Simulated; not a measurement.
**ZrCl (doublet): correlated methods under varied settings**

Aim: run ZrCl (doublet) at one geometry under a spread of methods and options, and see what each costs and gives.

The runs use an electronic-structure code, Gaussian basis; the settings change from run to run.

26 further runs of the same task are left out: 10 for a known fault of the program, 5 that didn't finish, 11 set aside as unsound or not needed.

**1. The system**

The geometry is a PBE0/def2-TZVP stationary point (not a proven minimum). No spin-orbit coupling is included. Elements past krypton take def2 core potentials.

2 atoms, charge 0, spin multiplicity 2.

Atoms are counted from 1 here; the program's logs count them from 0.

Bond lengths: Zr1–Cl2 2.304 Å.

**2. HF/def2-SVP**

The input, in.yaml:

```yaml
crystal:
  periodic: [false, false, false]
  atoms:
    - {symbol: Zr, position_ang: [0.000000, 0.000000, 0.000000]}
    - {symbol: Cl, position_ang: [0.000000, 0.000000, 2.304496]}
basis:
  gaussian: {orbitals: def2-SVP}
magnetization: {spin_polarized: false, initial_magnetization: 1}
hamiltonian: {xc: hf}
output: {orbitals: {seedname: orbitals}}
```

The run is started by

```bash
$ dft run in.yaml --threads 1 --pin off --events-out ev --progress --plain --max-ram 2393MiB
```

What it wrote:

```text
Functional definition: HF
  name "HF"
  cite "Fock, Z. Phys. 61, 126 (1930) doi:10.1007/BF01340294"
  parent pbe
  exchange = exact_x
  correlation = 0
488 factors; integrals over basis functions are off by at most 1.1e-3 eV
mean field evaluation 1: about -13763.5597 eV, gradient 1.7e1 eV
mean field evaluation 2: about -13763.5656 eV, gradient 1.7e1 eV
mean field evaluation 4: about -13765.2471 eV, gradient 2.0e0 eV
mean field evaluation 8: about -13765.2908 eV, gradient 4.1e-1 eV
mean field evaluation 16: about -13755.1395 eV, gradient 4.4e1 eV
mean field evaluation 32: about -13765.1114 eV, gradient 6.8e-1 eV
mean field evaluation 64: about -13763.9629 eV, gradient 4.7e0 eV
mean field evaluation 96: about -13764.3468 eV, gradient 5.4e0 eV
mean field evaluation 128: about -13760.9459 eV, gradient 1.5e1 eV
mean field evaluation 160: about -13764.1370 eV, gradient 2.8e-1 eV
mean field evaluation 192: about -13751.3819 eV, gradient 8.7e0 eV
mean field -13765.29912071 eV, -505.8654122313 hartree, gradient 3.0e-5 eV, S^2 0.750000; 6 other end points of the search recorded, 0 dependent functions left out
reference -13765.29912071 eV, -505.8654122313 hartree; 15, 14 occupied and 34, 35 virtual orbitals, 488 factors
Total energy: -13765.29912071 eV, -505.8654122313 hartree
```

It took 1.3 s on 1 thread of Arm Neoverse V1, shared host.

**3. HF/def2-SVP**

Edit in.yaml of step 2 so:

```diff
@@ -9,2 +9,3 @@
 hamiltonian: {xc: hf}
+scf: {lower_state_search: full}
 output: {orbitals: {seedname: orbitals}}
```

The command is unchanged.

What it wrote, shortened:

```text
Functional definition: HF
  name "HF"
  cite "Fock, Z. Phys. 61, 126 (1930) doi:10.1007/BF01340294"
  parent pbe
[...]
488 factors; integrals over basis functions are off by at most 1.1e-3 eV
[...]
mean field -13765.29912071 eV, -505.8654122313 hartree, gradient 3.0e-5 eV, S^2 0.750000; 14 other end points of the search recorded, 0 dependent functions left out
reference -13765.29912071 eV, -505.8654122313 hartree; 15, 14 occupied and 34, 35 virtual orbitals, 488 factors
Total energy: -13765.29912071 eV, -505.8654122313 hartree
```

It took 2 s on 1 thread of Arm Neoverse V1, shared host.

**4. MP2 on ROHF/def2-SVP**

Edit in.yaml of step 3 so:

```diff
@@ -8,4 +8,3 @@
 magnetization: {spin_polarized: false, initial_magnetization: 1}
-hamiltonian: {xc: hf}
-scf: {lower_state_search: full}
-output: {orbitals: {seedname: orbitals}}
+hamiltonian: {pseudopotentials: {relativity: none}}
+correlation: {method: mp2, electrons: valence}
```

Same command.

What it wrote, shortened:

```text
Functional definition: HF
  name "HF"
  cite "Fock, Z. Phys. 61, 126 (1930) doi:10.1007/BF01340294"
  parent pbe
[...]
488 factors; integrals over basis functions are off by at most 1.1e-3 eV
[...]
mean field -13765.29912071 eV, -505.8654122313 hartree, gradient 2.3e-6 eV, S^2 0.750000; 17 other end points of the search recorded, 0 dependent functions left out
[...]
unrestricted determinant -13765.69391612 eV, -505.8799206950 hartree, S^2 1.4019
5 core orbitals not correlated: weight in the atoms' cores, before any rotation towards them, 1.000 or more for the frozen orbitals, at most 0.000 for the correlated occupied ones
reference -13765.29912071 eV, -505.8654122313 hartree; 10, 9 occupied and 34, 35 virtual orbitals, 488 factors
second order -8.83167045 eV of doubles, -0.04854512 eV of singles
Total energy: -13774.17933629 eV, -506.1917541344 hartree
```

It took 2.4 s on 1 thread of Arm Neoverse V1, shared host.

**5. MP2 on UHF/def2-mTZVP**

Edit in.yaml of step 4 so:

```diff
@@ -6,4 +6,4 @@
 basis:
-  gaussian: {orbitals: def2-SVP}
-magnetization: {spin_polarized: false, initial_magnetization: 1}
+  gaussian: {orbitals: def2-mTZVP}
+magnetization: {spin_polarized: true, initial_magnetization: 1}
 hamiltonian: {pseudopotentials: {relativity: none}}
```

The command is unchanged.

What it wrote, shortened:

```text
Functional definition: HF
  name "HF"
  cite "Fock, Z. Phys. 61, 126 (1930) doi:10.1007/BF01340294"
  parent pbe
[...]
574 factors; integrals over basis functions are off by at most 2.4e-4 eV
[...]
mean field -13769.95944054 eV, -506.0366758261 hartree, gradient 2.9e-6 eV, S^2 1.441751; 23 other end points of the search recorded, 0 dependent functions left out
5 core orbitals not correlated: weight in the atoms' cores, before any rotation towards them, 1.000 or more for the frozen orbitals, at most 0.000 for the correlated occupied ones
reference -13769.95944054 eV, -506.0366758261 hartree; 10, 9 occupied and 40, 41 virtual orbitals, 574 factors
second order -8.67089679 eV of doubles, -0.00000000 eV of singles
Total energy: -13778.63033733 eV, -506.3553254057 hartree
```

It took 9.5 s on 1 thread of Arm Neoverse V1, shared host.

From the report: ⟨S²⟩ of the determinant 1.442 (pure doublet: 0.75). The determinant is far from a pure spin state, so its energy mixes those of several spin states (harmless only where they are near-degenerate, as at dissociation).

**6. BCCD(T) on ROHF/def2-SVPD**

The input, in.yaml:

```yaml
crystal:
  periodic: [false, false, false]
  atoms:
    - {symbol: Zr, position_ang: [0.000000, 0.000000, 0.000000]}
    - {symbol: Cl, position_ang: [0.000000, 0.000000, 2.304496]}
basis:
  gaussian: {orbitals: def2-SVPD}
magnetization: {spin_polarized: false, initial_magnetization: 1}
correlation: {method: bccd_t, electrons: outside_noble_gas}
output: {forces: true}
```

Same command.

What it wrote, shortened:

```text
Functional definition: HF
  name "HF"
  cite "Fock, Z. Phys. 61, 126 (1930) doi:10.1007/BF01340294"
  parent pbe
[...]
564 factors; integrals over basis functions are off by at most 9.3e-4 eV
[...]
mean field -13765.45716235 eV, -505.8712201543 hartree, gradient 8.3e-6 eV, S^2 0.750000; 25 other end points of the search recorded, 0 dependent functions left out
[...]
determinant -13765.45716235 eV, -505.8712201543 hartree, with singles and doubles -13771.68516395 eV, -506.1000949917 hartree
determinant -13764.99411745 eV, -505.8542035682 hartree, with singles and doubles -13771.24516978 eV, -506.0839255042 hartree
determinant -13764.67522291 eV, -505.8424844101 hartree, with singles and doubles -13770.51692904 eV, -506.0571631505 hartree
determinant -13764.41110306 eV, -505.8327781846 hartree, with singles and doubles -13770.65204462 eV, -506.0621285564 hartree
[...]
determinant -13764.99411745 eV, -505.8542035682 hartree, with singles and doubles -13771.33562993 eV, -506.0872498535 hartree
unrestricted determinant -13765.91847266 eV, -505.8881729957 hartree, S^2 1.4638
9 core orbitals not correlated: weight in the atoms' cores, before any rotation towards them, 0.991 or more for the frozen orbitals, at most 0.007 for the correlated occupied ones
reference -13765.45716235 eV, -505.8712201543 hartree; 6, 5 occupied and 46, 47 virtual orbitals, 564 factors
second order -5.53597497 eV of doubles, -0.01125145 eV of singles
cycle   1  -6.23533190 eV  change    8.2e-3 eV  update   1.3e-2
[...]
cycle  26  -6.23489456 eV  change   -2.4e-7 eV  update   2.4e-7
perturbative correction -0.26373669 eV, -0.0096921446 hartree
[...]
Total energy: -13771.95579360 eV, -506.1100404477 hartree
Atom 0 at     0.000000     0.000000     0.000000 Å, force     0.000000     0.000000    -0.543536 eV/Å
Atom 1 at     0.000000     0.000000     2.304496 Å, force    -0.000000     0.000000     0.543536 eV/Å
Dipole moment:     0.000000     0.000000    -0.324674 e Å
```

Run time: 45 s. Hardware: 1 thread of Arm Neoverse V1, shared host; peak memory 0.34 GiB.

From the report: correlation -6.4986 eV; largest double amplitude 0.11.

**7. The runs in one table**

```tsv
level	correlated	functions	energy (eV)	time
HF/def2-SVP		49	-13765.2991	1.3 s
HF/def2-SVP		49	-13765.2991	2 s
MP2 on ROHF/def2-SVP	valence	49	-13774.1793	2.4 s
MP2 on UHF/def2-mTZVP	valence	55	-13778.6303	9.5 s
BCCD(T) on ROHF/def2-SVPD	outside noble gas	61	-13771.9558	45 s
```

**8. Results**

```
quantity                            value
    runs                                5
quickest               HF/def2-SVP, 1.3 s
 slowest  BCCD(T) on ROHF/def2-SVPD, 45 s
```

Total energies in different bases, with other cores or another treatment of relativity can't be set against each other. BCCD(T) on ROHF/def2-SVPD took 35 times as long as HF/def2-SVP; the jobs differ in more than the method.
